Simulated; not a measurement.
**ZnS (zincblende type): Wannier inputs, tried as typed**

Which of these Wannier inputs for ZnS (zincblende type) end well? Each is run as it stands.

Program: an electronic-structure code. Level of theory: plane waves, PAW; the settings change from run to run, as each input shows. These are calculated values, not measurements.

1 further run of the same task is left out (it didn't finish).

**What is known from experiment.**

X-ray diffraction on polycrystalline, (111)-oriented films evaporated onto glass gives an average cubic lattice constant of $0.5407$ nm [2]. Zn K-edge EXAFS on a commercial powder gives a first-shell Zn–S distance of $2.34$ Å [6], which matches the bond length implied by that lattice constant.

Two optical gaps come from Tauc plots of thin films: $3.75$ eV at room temperature for a film made by decomposing a spin-coated xanthate at 250 °C, which its source regards as the expected bulk value [3], and $3.54$ eV for the evaporated films [2]. The usual room-temperature gap is about $3.7$ eV, so the second is somewhat low.

At the Zn K edge, a ground natural sphalerite has its first-derivative edge energy at $9662.0$ eV, with the Zn foil set to 9659 eV [4]. An Fe-bearing natural crystal with ZnO and ZnCO$_3$ inclusions shows features at $9662.6$ and $9665.2$ eV, assigned mainly to ZnS by comparison with reference spectra [5]. Their separation, $2.6$ eV, is less sensitive to the energy calibration than the absolute positions, but the upper feature shifts to higher energy at some spots of the crystal.

Photoemission gives a Zn $2p_{3/2}$ binding energy of $1022.2$ eV and a $2p$ spin–orbit splitting of $23.2$ eV [3]. Cd lines are reported alongside them, so both values may belong to a mixed Cd–Zn sulfide film.

The most doubtful value is the formation enthalpy at 298 K, $-190.7 \pm 0.8$ kJ/mol, from dissolution calorimetry on bulk pieces [1]. The reference value listed in the same source is $-207 \pm 4$ kJ/mol, a discrepancy far beyond the quoted uncertainties.

Sources

[1] "Observation of Negative Surface and Interface Energies of Quantum Dots" (2022, arXiv:2210.16616)
[2] "Effect of the Source toSubstrate Distance on Structural, Optoelectronic, and Thermoelectric Properties of Zinc Sulfide Thin Films" (2024, arXiv:2404.02404)
[3] "The deposition of thin films of cadmium zinc sulfide Cd1−xZnxS at 250 °C from spin-coated xanthato complexes: a potential route to window layers for photovoltaic cells" (2017, doi:10.1007/s10853-017-1872-1)
[4] "Zinc K-edge XANES spectroscopy of mineral and organic standards" (2019, doi:10.1107/S160057751900540X)
[5] "Combined micro X-ray absorption and fluorescence spectroscopy to map phases of complex systems: the case of sphalerite" (2019, doi:10.1038/s41598-019-55347-9)
[6] "The Critical Role of Thioacetamide Concentration in the Formation of ZnO/ZnS Heterostructures by Sol-Gel Process" (2018, doi:10.3390/nano8020055)

This is context; the session makes no direct comparison.

### Step 1. The starting structure

It takes space group F-43m (No. 216, cubic). The conventional cell has a = 5.388 Å, b = 5.388 Å, c = 5.388 Å, α = 90.00°, β = 90.00°, γ = 90.00°. Zn (site symmetry -43m) is surrounded by 4 S at 2.33 Å. S (site symmetry -43m) has 4 Zn at 2.33 Å as nearest neighbours.

As a file:

```xyz
2
Lattice="0.0000 2.6941 2.6941 2.6941 0.0000 2.6941 2.6941 2.6941 0.0000" Properties=species:S:1:pos:R:3 pbc="T T T"
Zn    0.0000    0.0000    0.0000
S     1.3470    1.3470    1.3470
```

The cell was relaxed beforehand with r2SCAN; those runs aren't shown.

### Step 2. Input 1

File input.yaml:

```yaml
crystal:
  lattice:
    - [0.0, 2.6940858343, 2.6940858343]
    - [2.6940858343, 0.0, 2.6940858343]
    - [2.6940858343, 2.6940858343, 0.0]
  atoms:
    - { symbol: Zn, position: [0.0, 0.0, 0.0] }
    - { symbol: S, position: [0.25, 0.25, 0.25] }
kpoints:
  mp_grid: { grid: [6, 6, 6] }
  band_path:
    path:
      - [[0.0, 0.0, 0.0], [-0.5, -0.5, -1.037860548998e-33], [-0.375, -0.375, 0.25]]
      - [[-0.375, 2.90583890163e-17, 0.375], [0.0, 0.0, 0.0], [-4.187404962937e-18, -4.187404962937e-18, 0.5], [-0.5, -0.25, 0.25], [-0.5, -0.5, -1.037860548998e-33]]
    npoints: 10
hamiltonian:
  xc: pbe
scf:
  occupations: { method: fixed }
  n_extra_bands: 8
output:
  forces: false
  stress: false
  eigenvalues: true
  wannier:
    kmesh: [6, 6, 6]
    projections:
      - { species: S, l: s, shell: 3 }
      - { species: S, l: p, shell: 3 }
      - { species: Zn, l: s, shell: 4 }
      - { species: Zn, l: p, shell: 4 }
    minimise: true
    write_hr: true
    conv_tol: 1.0e-08
    max_iter: 3000
    disentanglement: { window: [-20.1, 24.05], frozen_window: [-0.1, 9.55] }
  write_density: true
  write_potential: true
  elf: true
  volumetric_format: npy
```

Run with:

```sh
$ dft run input.yaml --threads 4 --pin off --max-ram 3686MiB --backend cpu --events-out ev --progress --plain --runs-dir out
```

What it wrote:

```text
Warning: RAYON_NUM_THREADS=4 ignored (pool sized by the plan → 4); use --threads N
Zn: the file doesn't list 4p, so it is added from the neutral free atom; the dataset's partial waves leave at most 1.1e-4 of an orbital's norm unspanned inside its sphere
scf.n_extra_bands = 8 over 9 filled bands (N_el = 18.0): the run solves 17 bands
Engine: dft, aarch64-unknown-linux-gnu
Pseudopotentials: kind: paw
Pseudopotential: Zn, paw, valence charge 12, recommended cutoff 420 eV (normal), Zn.paw
Pseudopotential: S, paw, valence charge 6, recommended cutoff 420 eV (normal), S.paw
Functional definition: PBE
  parameter kappa = 0.804
  parameter beta = 0.06672455060314922
  exchange = pbe_x(kappa = kappa, mu = beta*pi^2/3)
  correlation = pbe_c(beta = beta)
Crystal: 2 atoms, lattice volume = 39.108 Å³
Basis set: ecut = 420 eV, 749 PW (Γ)
Bands: 17, of which v1, the nominal top of the filled ones, is band 9 counted from 1 (8 counted from 0)
Symmetry: 24 space group operations
Space group: F-43m (ITA 216), of the structure as read, at distance tolerance 3.4e-5 Å
k-points: 16 of 216 (time reversal used)
Non-local potential: Zn, projectors of the file, l = 0: 2, l = 1: 2, l = 2: 3, l = 3: 1
Non-local potential: S, projectors of the file, l = 0: 2, l = 1: 2, l = 2: 2
PAW form: soft (Blöchl's): semilocal exchange-correlation on the pseudo side does not see the compensation charge
PAW one-centre angular grid: Zn, 590 points (default); XC on 64 Gauss nodes
PAW one-centre angular grid: S, 110 points (default); XC on 64 Gauss nodes
Initial density: superposition of atomic densities (neutral atoms: chi_scale 0, normalization atom), corrected by the library's trained network
Initial wavefunctions: pseudopotential atomic-orbital guess
Functional: x = pbe(κ = 0.804, μ = 0.2195149727645171), c = pbe(β = 0.06672455060314922)
SCF iter   1: F=—  HF=-4222.722679 eV  |F-HF|=—  |Δ(HF+E_count)|=         —  Δρ=4.99e-4  dr2=1.06e-4  ethr=1.77e-3  ⟨swp⟩=4.5  Hψ=1285  notcnv=0  defer=91
preconditioner: auto → none  [insulator: Δε(μ)=2.140 eV  Ē_g=15.621 eV  n_scr=14 (ndim 8)  ℏωp=25.2 eV  f_vac=0.025  ε∞_Penn≈3.6]
SCF iter   2: F=—  HF=-4222.722810 eV  |F-HF|=—  |Δ(HF+E_count)|=   1.31e-4  Δρ=5.49e-4  dr2=5.66e-5  ethr=5.91e-7  ⟨swp⟩=2.6  Hψ=623  notcnv=0  defer=94
SCF iter   3: F=—  HF=-4222.722824 eV  |F-HF|=—  |Δ(HF+E_count)|=   1.42e-5  Δρ=1.38e-4  dr2=5.61e-6  ethr=3.14e-7  ⟨swp⟩=2.1  Hψ=342  notcnv=0  defer=90
SCF iter   4: F=—  HF=-4222.722836 eV  |F-HF|=—  |Δ(HF+E_count)|=   1.26e-5  Δρ=4.89e-5  dr2=5.30e-7  ethr=3.12e-8  ⟨swp⟩=2.0  Hψ=351  notcnv=0  defer=91
SCF iter   5: F=—  HF=-4222.722839 eV  |F-HF|=—  |Δ(HF+E_count)|=   2.44e-6  Δρ=2.92e-5  dr2=2.14e-7  ethr=2.95e-9  ⟨swp⟩=2.0  Hψ=366  notcnv=0  defer=92
SCF iter   6: F=-4222.722839 eV  HF=-4222.722839 eV  |F-HF|=2.95e-8  |Δ(HF+E_count)|=   6.33e-7  Δρ=4.51e-6  dr2=3.46e-9  ethr=5.56e-10  ⟨swp⟩=7.2  Hψ=1383  notcnv=0
SCF 1 converged in 6 iterations: F = -4222.722839 eV  dr2 = 3.46e-9
NSCF: frozen V_eff on 62 k-points
NSCF: frozen V_eff on 19 k-points
the Wannier pass solved 19 of the 216 points of its mesh, and has the states at the others by symmetry: states obtained by the crystal's operations at points that were solved too leave a residual of 1.62e-13 eV (read by the count's bands and the next), within 6.67e-6 eV
NSCF: frozen V_eff on 19 k-points
the Wannier pass solved 19 of the 216 points of its mesh, and has the states at the others by symmetry: states obtained by the crystal's operations at points that were solved too leave a residual of 2.91e-13 eV (read by the count's bands and the next), within 6.67e-6 eV
SCF converged after 6 iterations
Free energy (F): -4222.722839 eV
Harris-Foulkes:  -4222.722839 eV  (|F-HF|=2.95e-8)
Internal energy: -4222.722839 eV  (E = F + TS)
E sigma→0 (E₀):  -4222.722839 eV
Fermi energy:    5.904300 eV
--- Per-component energies (eV) ---
  E_band       = 6.655529
  E_kinetic    = 238.621874
  E_local      = -2035.193496  (includes V_loc(G=0)·N_el)
  E_nonlocal   = 642.652212
  E_hartree    = 851.229835
  E_xc         = -234.564085
  E_vxc        = -139.771499  (∫ρ·V_xc dr)
  E_paw        = -2428.407580  (= ΣΔE_a)
  E_vpaw       = -402.113457  (= ΣTr[D̂ρ^β])
  E_aug_tail   = -0.000370  (compensation charges beyond the density's cutoff)
  E_ewald      = -1257.061230
  E_smearing   = -0.000000  (= −TS)
  E_closure    = -0.000000  (closes the sum)
  Σ components = -4222.722839   (vs F -4222.722839, Δ=0.00e0)
--- Band table (eV; the first three rows and the last of 16) ---
  k-point 0: bands = ["-7.3005", "-0.4678", "-0.4678", "-0.4678", "0.0430", "0.0430", "5.9043", "5.9043", "5.9043", "8.0509", "12.2654", "12.2654", "12.2654", "17.5285", "17.5285", "17.8278", "20.4692"]
  k-point 1: bands = ["-7.0947", "-0.4620", "-0.4319", "-0.4319", "0.0410", "0.0410", "4.2114", "5.6543", "5.6543", "9.1558", "12.2636", "12.6691", "12.6691", "16.7770", "16.7770", "18.6303", "20.1804"]
  k-point 2: bands = ["-6.6270", "-0.3718", "-0.3718", "-0.3068", "0.0550", "0.0550", "1.9840", "5.2199", "5.2199", "9.3555", "12.9142", "12.9142", "13.7530", "17.3783", "17.3783", "17.7764", "23.1378"]
  k-point 15: bands = ["-6.0328", "-0.3785", "-0.1666", "-0.0782", "0.0661", "0.4044", "1.2842", "3.2395", "3.2736", "10.7321", "11.2584", "14.9083", "14.9243", "18.3285", "19.5900", "20.6653", "20.7681"]
Error: a combination of the trial orbitals is all but absent from the optimal subspace at ik = 0: its weight there is 1.8e-15 of the largest combination's or less, which the computation cannot tell from zero, so that the projections give no starting gauge (the trial orbitals are those of output.wannier.projections, and ik = 0 is k-point 1 of the .win and .amn files); move output.wannier.disentanglement.frozen_window, whose bands are always kept in the subspace
```

Run time: 12 s. Hardware: 4 threads of Arm Neoverse V2, shared host; peak memory 0.36 GiB.

**Diagnosis.** It ended in an error. Some combination of the trial orbitals has almost no weight, at one k point, in the states chosen from the window. Fix: choose trial orbitals that match the bands, or move the windows as the message advises.

### Step 3. Input 2

Edit input.yaml of step 2 so:

```diff
@@ -26,7 +26,3 @@
     kmesh: [6, 6, 6]
-    projections:
-      - { species: S, l: s, shell: 3 }
-      - { species: S, l: p, shell: 3 }
-      - { species: Zn, l: s, shell: 4 }
-      - { species: Zn, l: p, shell: 4 }
+    projections: [{ species: Zn, l: d, shell: 3 }, { species: S, l: p, shell: 3 }]
     minimise: true
@@ -35,6 +31,2 @@
     max_iter: 3000
-    disentanglement: { window: [-20.1, 24.05], frozen_window: [-0.1, 9.55] }
-  write_density: true
-  write_potential: true
-  elf: true
-  volumetric_format: npy
+    disentanglement: { window: [-4.1, 17.05], frozen_window: [-0.1, 9.05] }
```

Run with:

```sh
$ dft run input.yaml --threads 4 --pin off --max-ram 3686MiB --backend cpu --events-out ev --progress --plain --runs-dir out
```

What it wrote:

```text
Warning: RAYON_NUM_THREADS=4 ignored (pool sized by the plan → 4); use --threads N
scf.n_extra_bands = 8 over 9 filled bands (N_el = 18.0): the run solves 17 bands
[... 9 set-up lines as earlier in the session ...]
Crystal: 2 atoms, lattice volume = 39.108 Å³
Basis set: ecut = 420 eV, 749 PW (Γ)
Bands: 17, of which v1, the nominal top of the filled ones, is band 9 counted from 1 (8 counted from 0)
[... 2 set-up lines as earlier in the session ...]
k-points: 16 of 216 (time reversal used)
[... 8 set-up lines as earlier in the session ...]
SCF iter   1: F=—  HF=-4222.722679 eV  |F-HF|=—  |Δ(HF+E_count)|=         —  Δρ=4.99e-4  dr2=1.06e-4  ethr=1.77e-3  ⟨swp⟩=4.5  Hψ=1285  notcnv=0  defer=91
preconditioner: auto → none  [insulator: Δε(μ)=2.140 eV  Ē_g=15.621 eV  n_scr=14 (ndim 8)  ℏωp=25.2 eV  f_vac=0.025  ε∞_Penn≈3.6]
SCF iter   2: F=—  HF=-4222.722810 eV  |F-HF|=—  |Δ(HF+E_count)|=   1.31e-4  Δρ=5.49e-4  dr2=5.66e-5  ethr=5.91e-7  ⟨swp⟩=2.6  Hψ=623  notcnv=0  defer=94
SCF iter   3: F=—  HF=-4222.722824 eV  |F-HF|=—  |Δ(HF+E_count)|=   1.42e-5  Δρ=1.38e-4  dr2=5.61e-6  ethr=3.14e-7  ⟨swp⟩=2.1  Hψ=342  notcnv=0  defer=90
SCF iter   4: F=—  HF=-4222.722836 eV  |F-HF|=—  |Δ(HF+E_count)|=   1.26e-5  Δρ=4.89e-5  dr2=5.30e-7  ethr=3.12e-8  ⟨swp⟩=2.0  Hψ=351  notcnv=0  defer=91
SCF iter   5: F=—  HF=-4222.722839 eV  |F-HF|=—  |Δ(HF+E_count)|=   2.44e-6  Δρ=2.92e-5  dr2=2.14e-7  ethr=2.95e-9  ⟨swp⟩=2.0  Hψ=366  notcnv=0  defer=92
SCF iter   6: F=-4222.722839 eV  HF=-4222.722839 eV  |F-HF|=2.95e-8  |Δ(HF+E_count)|=   6.33e-7  Δρ=4.51e-6  dr2=3.46e-9  ethr=5.56e-10  ⟨swp⟩=7.2  Hψ=1383  notcnv=0
SCF 1 converged in 6 iterations: F = -4222.722839 eV  dr2 = 3.46e-9
NSCF: frozen V_eff on 62 k-points
NSCF: frozen V_eff on 19 k-points
the Wannier pass solved 19 of the 216 points of its mesh, and has the states at the others by symmetry: states obtained by the crystal's operations at points that were solved too leave a residual of 1.62e-13 eV (read by the count's bands and the next), within 6.67e-6 eV
NSCF: frozen V_eff on 19 k-points
the Wannier pass solved 19 of the 216 points of its mesh, and has the states at the others by symmetry: states obtained by the crystal's operations at points that were solved too leave a residual of 2.91e-13 eV (read by the count's bands and the next), within 6.67e-6 eV
SCF converged after 6 iterations
Free energy (F): -4222.722839 eV
Harris-Foulkes:  -4222.722839 eV  (|F-HF|=2.95e-8)
Internal energy: -4222.722839 eV  (E = F + TS)
E sigma→0 (E₀):  -4222.722839 eV
Fermi energy:    5.904300 eV
--- Per-component energies (eV) ---
  E_band       = 6.655529
  E_kinetic    = 238.621874
  E_local      = -2035.193496  (includes V_loc(G=0)·N_el)
  E_nonlocal   = 642.652212
  E_hartree    = 851.229835
  E_xc         = -234.564085
  E_vxc        = -139.771499  (∫ρ·V_xc dr)
  E_paw        = -2428.407580  (= ΣΔE_a)
  E_vpaw       = -402.113457  (= ΣTr[D̂ρ^β])
  E_aug_tail   = -0.000370  (compensation charges beyond the density's cutoff)
  E_ewald      = -1257.061230
  E_smearing   = -0.000000  (= −TS)
  E_closure    = -0.000000  (closes the sum)
  Σ components = -4222.722839   (vs F -4222.722839, Δ=0.00e0)
--- Band table (eV; the first three rows and the last of 16) ---
  k-point 0: bands = ["-7.3005", "-0.4678", "-0.4678", "-0.4678", "0.0430", "0.0430", "5.9043", "5.9043", "5.9043", "8.0509", "12.2654", "12.2654", "12.2654", "17.5285", "17.5285", "17.8278", "20.4692"]
  k-point 1: bands = ["-7.0947", "-0.4620", "-0.4319", "-0.4319", "0.0410", "0.0410", "4.2114", "5.6543", "5.6543", "9.1558", "12.2636", "12.6691", "12.6691", "16.7770", "16.7770", "18.6303", "20.1804"]
  k-point 2: bands = ["-6.6270", "-0.3718", "-0.3718", "-0.3068", "0.0550", "0.0550", "1.9840", "5.2199", "5.2199", "9.3555", "12.9142", "12.9142", "13.7530", "17.3783", "17.3783", "17.7764", "23.1378"]
  k-point 15: bands = ["-6.0328", "-0.3785", "-0.1666", "-0.0782", "0.0661", "0.4044", "1.2842", "3.2395", "3.2736", "10.7321", "11.2584", "14.9083", "14.9243", "18.3285", "19.5900", "20.6653", "20.7681"]
Error: a combination of the trial orbitals is all but absent from the optimal subspace at ik = 0: its weight there is 1.8e-15 of the largest combination's or less, which the computation cannot tell from zero, so that the projections give no starting gauge (the trial orbitals are those of output.wannier.projections, and ik = 0 is k-point 1 of the .win and .amn files); move output.wannier.disentanglement.frozen_window, whose bands are always kept in the subspace
```

It took 1.9 s on 4 threads of Arm Neoverse V2, shared host; peak memory 0.36 GiB.

What is wrong: It ended in an error. Some combination of the trial orbitals has almost no weight, at one k point, in the states chosen from the window. To mend it, choose trial orbitals that match the bands, or move the windows as the message advises.

(Continued in part 2 of 2.)
